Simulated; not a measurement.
**Mg on a Ga site in GaP**

Aim: make a Mg on a Ga site in a supercell of 32 atoms of GaP, relax it, in the charges 0, -1, and find its formation energy, moment and surroundings.

Method: DFT LDA, scalar-relativistic, plane waves, PAW.

**Experimental background.**

From “Selective Growth of GaP Crystals on CMOS-Compatible Si Nanotip Wafers by Gas Source Molecular Beam Epitaxy”, 2024, pmc:10995952, for a bulk crystal of GaP: lattice constant a 5.4505 Å.

The results are compared with them further down.

## 1. The system as given

The structure is cubic, space group F-43m (No. 216). Conventional cell: a = 5.452 Å, b = 5.452 Å, c = 5.452 Å, α = 90.00°, β = 90.00°, γ = 90.00°. Around Ga (site symmetry -43m) lie 4 P at 2.36 Å. P (site symmetry -43m) has 4 Ga at 2.36 Å as nearest neighbours.

Coordinates:

```xyz
2
Lattice="0.0000 2.7258 2.7258 2.7258 0.0000 2.7258 2.7258 2.7258 0.0000" Properties=species:S:1:pos:R:3 pbc="T T T"
Ga    0.0000    0.0000    0.0000
P     4.0887    4.0887    4.0887
```

Source of the structure: the Materials Project (structure only).

## 2. Quick check of gap, pressure and forces

input.yaml

```yaml
crystal:
  lattice:
    - [0.0, 2.72581249, 2.72581249]
    - [2.72581249, 0.0, 2.72581249]
    - [2.72581249, 2.72581249, 0.0]
  atoms:
    - { symbol: Ga, position: [0.0, 0.0, 0.0] }
    - { symbol: P, position: [0.75, 0.75, 0.75] }
basis:
  ecutwfc: 420
kpoints:
  mp_grid: { grid: [6, 6, 6] }
hamiltonian:
  xc: lda
scf:
  occupations: { method: gaussian, width: 0.1 }
output:
  forces: true
  stress: true
  eigenvalues: true
```

The run is started by

```console
$ dft run input.yaml --threads 4 --pin off --max-ram 8192MiB --backend cpu --events-out ev --progress --plain --runs-dir out
```

Output (excerpt; [...] marks lines left out):

```text
Warning: RAYON_NUM_THREADS=4 ignored (pool sized by the plan → 4); use --threads N
[...]
Pseudopotentials: kind: paw
Pseudopotential: Ga, paw, valence charge 13, recommended cutoff 420 eV (normal), Ga.paw
Pseudopotential: P, paw, valence charge 5, recommended cutoff 420 eV (normal), P.paw
Functional definition: SPW92
[...]
Crystal: 2 atoms, lattice volume = 40.506 Å³
Basis set: ecut = 420 eV, 749 PW (Γ)
Bands: 13, of which v1, the nominal top of the filled ones, is band 9 counted from 1 (8 counted from 0)
Symmetry: 24 space group operations
Space group: F-43m (ITA 216), of the structure as read, at distance tolerance 3.4e-5 Å
k-points: 16 of 216 (time reversal used)
[...]
SCF converged after 6 iterations
Free energy (F): -4433.738132 eV
[...]
E sigma→0 (E₀):  -4433.738132 eV
Fermi energy:    7.584037 eV
[...]
--- Forces (eV/Å), atoms counted from 1 ---
  atom   1  Ga    -0.00000000     0.00000000    -0.00000000
  atom   2  P      0.00000000    -0.00000000     0.00000000
[...]
--- Stress (GPa, compression-positive) ---
       -2.779284      -0.000000      -0.000000
        0.000000      -2.779284       0.000000
        0.000000       0.000000      -2.779284
  P = ⅓ Tr σ = -2.7793 GPa (-27.793 kbar)
--- Band table (eV; the first three rows and the last of 16) ---
  k-point 0: bands = ["-7.8496", "-7.8496", "-7.8496", "-7.7518", "-7.7518", "-5.6763", "6.8402", "6.8402", "6.8402", "8.4414", "10.6215", "10.6215", "10.6215"]
[...]
```

Run time: 0.85 s. Hardware: 4 threads of Arm Neoverse N1, shared host; peak memory 0.28 GiB.

The probe gives pressure -2.8 GPa, largest force 0.00 eV/Å, gap on this mesh 1.49 eV. By this gap the next run takes a mesh of 8×8×8 and a smearing of 0.02 eV.

## 3. Relaxing cell and atoms

Edit input.yaml of step 2 so:

```diff
@@ -11,3 +11,3 @@
 kpoints:
-  mp_grid: { grid: [6, 6, 6] }
+  mp_grid: { grid: [8, 8, 8] }
 hamiltonian:
@@ -15,3 +15,3 @@
 scf:
-  occupations: { method: gaussian, width: 0.1 }
+  occupations: { method: gaussian, width: 0.02 }
 output:
@@ -20 +20,10 @@
   eigenvalues: true
+  write_density: true
+  write_potential: true
+  elf: true
+  volumetric_format: npy
+relax:
+  adjacent_minimum: "off"
+  f_tol: 0.005
+  max_steps: 80
+  cell: { stress_tol: 0.05 }
```

The run is started by

```console
$ dft run input.yaml --threads 4 --pin off --max-ram 8192MiB --backend cpu --events-out ev --progress --plain --runs-dir out
```

Output:

```text
Warning: RAYON_NUM_THREADS=4 ignored (pool sized by the plan → 4); use --threads N
Engine: dft, aarch64-unknown-linux-gnu
[... 4 set-up lines as earlier in the session ...]
  exchange = slater_x
  correlation = pw_c
Crystal: 2 atoms, lattice volume = 40.506 Å³
Basis set: ecut = 420 eV, 749 PW (Γ)
Bands: 13, of which v1, the nominal top of the filled ones, is band 9 counted from 1 (8 counted from 0)
[... 2 set-up lines as earlier in the session ...]
k-points: 29 of 512 (time reversal used)
Non-local potential: Ga, projectors of the file, l = 0: 2, l = 1: 2, l = 2: 3, l = 3: 1
Non-local potential: P, projectors of the file, l = 0: 2, l = 1: 2, l = 2: 2
PAW form: soft (Blöchl's): semilocal exchange-correlation on the pseudo side does not see the compensation charge
PAW frozen core: Ga, regenerated for the run's functional, and the local potential with it (the file was generated under x = pbe(κ = 0.804, μ = 0.2195149727645171), c = pbe(β = 0.06672455060314922))
PAW frozen core: P, regenerated for the run's functional, and the local potential with it (the file was generated under x = pbe(κ = 0.804, μ = 0.2195149727645171), c = pbe(β = 0.06672455060314922))
PAW one-centre angular grid: Ga, 590 points (default); XC on 64 Gauss nodes
PAW one-centre angular grid: P, 110 points (default); XC on 64 Gauss nodes
Initial density: superposition of atomic densities (neutral atoms: chi_scale 0, normalization atom), corrected by the library's trained network
Initial wavefunctions: pseudopotential atomic-orbital guess
Functional: x = slater, c = lda
SCF iter   1: F=—  HF=-4433.759863 eV  |F-HF|=—  |Δ(HF+E_count)|=         —  Δρ=6.34e-3  dr2=1.69e-2  ethr=1.77e-3  ⟨swp⟩=6.5  Hψ=2583  notcnv=0
preconditioner: auto → none  [insulator: Δε(μ)=1.435 eV  Ē_g=15.497 eV  σ=0.020 eV  W_gap=1.00  n_scr=14 (ndim 8)  ℏωp=24.8 eV  f_vac=0.013  D(μ)=0.00/eV (n_scr^D=0)  ε∞_Penn≈3.6]
SCF iter   2: F=—  HF=-4433.754118 eV  |F-HF|=—  |Δ(HF+E_count)|=   5.75e-3  Δρ=3.07e-3  dr2=1.70e-3  ethr=9.38e-5  ⟨swp⟩=3.0  Hψ=838  notcnv=0
SCF iter   3: F=—  HF=-4433.753674 eV  |F-HF|=—  |Δ(HF+E_count)|=   4.44e-4  Δρ=9.91e-4  dr2=3.00e-4  ethr=9.46e-6  ⟨swp⟩=2.0  Hψ=754  notcnv=0
SCF iter   4: F=—  HF=-4433.753569 eV  |F-HF|=—  |Δ(HF+E_count)|=   1.05e-4  Δρ=3.69e-4  dr2=2.51e-5  ethr=1.67e-6  ⟨swp⟩=2.0  Hψ=719  notcnv=0
SCF iter   5: F=—  HF=-4433.753566 eV  |F-HF|=—  |Δ(HF+E_count)|=   3.32e-6  Δρ=1.97e-5  dr2=1.01e-7  ethr=1.40e-7  ⟨swp⟩=2.9  Hψ=652  notcnv=0
SCF iter   6: F=-4433.753566 eV  HF=-4433.753566 eV  |F-HF|=6.47e-9  |Δ(HF+E_count)|=   1.33e-8  Δρ=4.02e-6  dr2=8.21e-9  ethr=5.56e-10  ⟨swp⟩=10.6  Hψ=2691  notcnv=0
SCF 1 converged in 6 iterations: F = -4433.753566 eV  dr2 = 8.21e-9
relax step   1: F+E_penalty+E_count = -4433.75356563 eV  Δ(F+E_penalty+E_count) = +0.000e0 eV  max|allowed force component| = 2.776e-16 eV/Å  Δτ_max = 0.0000 Å  P = -2.797 GPa  Ω = 40.506 Å³  (6 SCF iters, dr2 threshold 1.00e-7 eV, accepted)
[... 12 lines left out ...]
relax step   2: F+E_penalty+E_count = -4433.76471276 eV  Δ(F+E_penalty+E_count) = -1.115e-2 eV  max|allowed force component| = 2.891e-17 eV/Å  Δτ_max = 0.0000 Å  P = -0.875 GPa  Ω = 39.567 Å³  energy of the carried Pulay correction = +2.614e-4 eV  (5 SCF iters, dr2 threshold 2.00e-7 eV, accepted)
[... 17 lines left out ...]
relax step   4: F+E_penalty+E_count = -4433.76589944 eV  Δ(F+E_penalty+E_count) = +2.537e-6 eV  max|allowed force component| = 9.714e-17 eV/Å  Δτ_max = 0.0000 Å  P = +0.000 GPa  Ω = 39.176 Å³  energy of the carried Pulay correction = +3.720e-4 eV  (4 SCF iters, dr2 threshold 7.24e-9 eV, accepted)
[... 10 lines left out ...]
relax step   5: F+E_penalty+E_count = -4433.76554480 eV  Δ(F+E_penalty+E_count) = +3.546e-4 eV  max|allowed force component| = 7.864e-17 eV/Å  Δτ_max = 0.0000 Å  P = -0.005 GPa  Ω = 39.176 Å³  stress off target by 5.12e-3 GPa  SCF on the basis re-selected at this cell (its energy is not comparable with the rows above)  (5 SCF iters)
[... 1 line left out ...]
SCF converged after 5 iterations
Free energy (F): -4433.765545 eV
Harris-Foulkes:  -4433.765545 eV  (|F-HF|=7.28e-12)
Internal energy: -4433.765545 eV  (E = F + TS)
E sigma→0 (E₀):  -4433.765545 eV
Fermi energy:    7.976912 eV
--- Per-component energies (eV) ---
  E_band       = -58.363203
  E_kinetic    = 187.693194
  E_local      = -2183.885722  (includes V_loc(G=0)·N_el)
  E_nonlocal   = 462.042785
  E_hartree    = 1009.029877
  E_xc         = -130.660397
  E_vxc        = -120.347800  (∫ρ·V_xc dr)
  E_paw        = -2452.774863  (= ΣΔE_a)
  E_vpaw       = -421.925240  (= ΣTr[D̂ρ^β])
  E_aug_tail   = -0.000127  (compensation charges beyond the density's cutoff)
  E_ewald      = -1327.056124
  E_core_change = 1.845831  (= ΣΔE_core)
  E_smearing   = -0.000000  (= −TS)
  E_closure    = 0.000000  (closes the sum)
  Σ components = -4433.765545   (vs F -4433.765545, Δ=0.00e0)
--- Forces (eV/Å), atoms counted from 1 ---
  atom   1  Ga    -0.00000000    -0.00000000     0.00000000
  atom   2  P      0.00000000     0.00000000    -0.00000000
  max |Σ_I F_I| component: 2.78e-17 eV/Å
--- Stress (GPa, compression-positive) ---
       -0.005123      -0.000000       0.000000
       -0.000000      -0.005123       0.000000
       -0.000000       0.000000      -0.005123
  P = ⅓ Tr σ = -0.0051 GPa (-0.051 kbar)
--- Band table (eV; the first three rows and the last of 29) ---
  k-point 0: bands = ["-7.4821", "-7.4821", "-7.4821", "-7.3736", "-7.3736", "-5.5087", "7.2616", "7.2616", "7.2616", "9.1425", "11.0385", "11.0385", "11.0385"]
  k-point 1: bands = ["-7.4970", "-7.4769", "-7.4769", "-7.3737", "-7.3737", "-5.2976", "5.5792", "7.0151", "7.0151", "9.7184", "11.4058", "11.4058", "11.6761"]
  k-point 2: bands = ["-7.5295", "-7.4659", "-7.4659", "-7.3723", "-7.3723", "-4.6975", "3.2511", "6.5579", "6.5579", "9.3631", "11.9248", "11.9248", "13.6085"]
  k-point 28: bands = ["-7.5862", "-7.4403", "-7.4167", "-7.3909", "-7.3641", "-2.2470", "0.4738", "3.4834", "3.6264", "11.8600", "12.1654", "13.2566", "13.3182"]
--- Relaxed structure (4 steps of the walk, 4 accepted, 1 SCFs on fresh bases) ---
  F+E_penalty+E_count = -4433.76554480 eV   max|allowed force component| = 7.864e-17 eV/Å   (the final SCF, on the basis selected at the relaxed cell)
  cell:  # Å, volume = 39.1763 Å³
    - [-2.0925524489657536e-33, 2.6956551189347873, 2.6956551189347873]
    - [2.6956551189347873, 3.0061368181022924e-33, 2.6956551189347873]
    - [2.6956551189347873, 2.6956551189347873, 5.193962185919986e-33]
  atoms:
    - { symbol: Ga, position: [7.065526155789372e-34, -7.183284925052528e-34, -6.005697232420967e-34] }
    - { symbol: P, position: [0.75, 0.75, 0.75] }
```

Wall time 5.7 s (4 threads of Arm Neoverse N1, shared host); peak memory 0.33 GiB.

Relaxation path:

| step | energy from step 1 (eV/cell) | largest force component (eV/Å) | pressure (GPa) | volume (Å³) |
| --- | --- | --- | --- | --- |
| 1 | 0.0000 | 0.0000 | -2.80 | 40.51 |
| 2 | -0.0111 | 0.0000 | -0.88 | 39.57 |
| 3 | -0.0123 | 0.0000 | 0.05 | 39.15 |
| 4 | -0.0123 | 0.0000 | 0.00 | 39.18 |
| 5 | -0.0120 | 0.0000 | -0.01 | 39.18 |

Step 1 is the start. Step 5 repeats the geometry before it on a plane-wave basis chosen anew for that cell, so its energy need not be comparable with the rows above.

Lengths and angles in the start's conventional setting:

|  | before | after | change |
| --- | --- | --- | --- |
| a (Å) | 5.452 | 5.391 | -1.1 % |
| b (Å) | 5.452 | 5.391 | -1.1 % |
| c (Å) | 5.452 | 5.391 | -1.1 % |
| volume (Å³/atom) | 20.25 | 19.59 | -3.3 % |
| shortest distance (Å) | 2.361 | 2.335 | -1.1 % |
| space group (0.01 Å) | F-43m | F-43m | same |

Forces and stress were held to the start's 24 operations: a distortion of lower symmetry was not tested.

Axes a, b and c in the maps are those of this run's conventional cell (a, b, c = 5.391, 5.391, 5.391 Å).

Density in a lattice plane of the grid's cell (edges 5.39 and 5.39 Å, at 0.000 of the third edge), which holds Ga.

Values in e/Å³, 12 rows by 12 columns:
```
 8.08  1.91  0.37  0.15  0.08  0.04  0.03  0.04  0.08  0.15  0.37  1.89
 0.50  0.37  0.25  0.17  0.12  0.08  0.06  0.08  0.12  0.17  0.25  0.37
 0.14  0.15  0.17  0.19  0.17  0.15  0.14  0.15  0.17  0.17  0.17  0.15
 0.06  0.08  0.12  0.17  0.25  0.37  0.50  0.37  0.25  0.17  0.12  0.08
 0.03  0.04  0.08  0.15  0.37  1.91  8.08  1.89  0.37  0.15  0.08  0.04
 0.02  0.03  0.06  0.14  0.50  8.08 52.31  8.08  0.50  0.14  0.06  0.03
 0.03  0.04  0.08  0.15  0.37  1.89  8.08  1.91  0.37  0.15  0.08  0.04
 0.06  0.08  0.12  0.17  0.25  0.37  0.50  0.37  0.25  0.17  0.12  0.08
 0.14  0.15  0.17  0.17  0.17  0.15  0.14  0.15  0.17  0.19  0.17  0.15
 0.50  0.37  0.25  0.17  0.12  0.08  0.06  0.08  0.12  0.17  0.25  0.37
 8.08  1.89  0.37  0.15  0.08  0.04  0.03  0.04  0.08  0.15  0.37  1.91
52.31  8.08  0.50  0.14  0.06  0.03  0.02  0.03  0.06  0.14  0.50  8.08
```
Columns run along the first of these edges and rows up along the second, over one cell in 12 and 12 even steps from the bottom left corner. Atoms in the plane (fractional): Ga at (0.00, 0.00), Ga at (0.50, 0.50).

ELF in the same plane.

Ten even steps from '0' (0.01) to '9' (0.56):
```
001345531000000013554310
123456653100000135665432
445579875321112357897554
446799987542224578999764
446799999764446799999764
224578999764446799987542
112357897554445579875321
000135665432123456653100
000013554310001345531000
000012444300900344421000
000013554310001345531000
000135665432123456653100
112357897554445579875321
224578999764446799987542
446799999764446799999764
446799987542224578999764
445579875321112357897554
123456653100000135665432
001345531000000013554310
900344421000000012444300
```
Columns run along the first of these edges and rows up along the second, over one cell in 24 and 20 even steps from the bottom left corner. Atoms in the plane (fractional): Ga at (0.00, 0.00), Ga at (0.50, 0.50).

Both are smooth fields of the valence electrons: close to the nuclei they are not physical.

Maxima of ELF outside the ion cores: 0.91 on the P–Ga line, 0.9 Å from P.

## 4. Band edges over the zone of the host

input.yaml

```yaml
crystal:
  lattice:
    - [0.0, 2.6956551189, 2.6956551189]
    - [2.6956551189, 0.0, 2.6956551189]
    - [2.6956551189, 2.6956551189, 0.0]
  atoms:
    - { symbol: Ga, position: [0.0, 0.0, 0.0] }
    - { symbol: P, position: [0.75, 0.75, 0.75] }
basis:
  ecutwfc: 420
  xc_grid: 2
kpoints:
  mp_grid: { grid: [8, 8, 8] }
  band_path: { path: [VBM, CBM], npoints: 2 }
hamiltonian:
  xc: lda
scf:
  occupations: { method: gaussian, width: 0.01 }
output:
  forces: true
  stress: true
  eigenvalues: true
```

The run is started by

```console
$ dft run input.yaml --threads 4 --pin off --max-ram 8192MiB --backend cpu --events-out ev --progress --plain --runs-dir out
```

Output (excerpt; [...] marks lines left out):

```text
Warning: RAYON_NUM_THREADS=4 ignored (pool sized by the plan → 4); use --threads N
[...]
[... 4 set-up lines as earlier in the session ...]
[...]
Crystal: 2 atoms, lattice volume = 39.176 Å³
[...]
  atom   1  Ga    -0.00000000     0.00000000     0.00000000
  atom   2  P      0.00000000     0.00000000     0.00000000
[...]
--- Stress (GPa, compression-positive) ---
       -0.005214       0.000000      -0.000000
        0.000000      -0.005214       0.000000
       -0.000000       0.000000      -0.005214
  P = ⅓ Tr σ = -0.0052 GPa (-0.052 kbar)
--- Band table (eV; the first three rows and the last of 29) ---
  k-point 0: bands = ["-7.4820", "-7.4820", "-7.4820", "-7.3734", "-7.3734", "-5.5087", "7.2616", "7.2616", "7.2616", "9.1425", "11.0386", "11.0386", "11.0386"]
[...]
```

Wall time 3.3 s (4 threads of Arm Neoverse N1, shared host); peak memory 0.31 GiB.

Valence top (0.000, 0.000, 0.000), conduction bottom (0.000, 0.430, 0.430) in fractional k; the gap is 1.382 eV.

(Continued in part 2 of 4.)
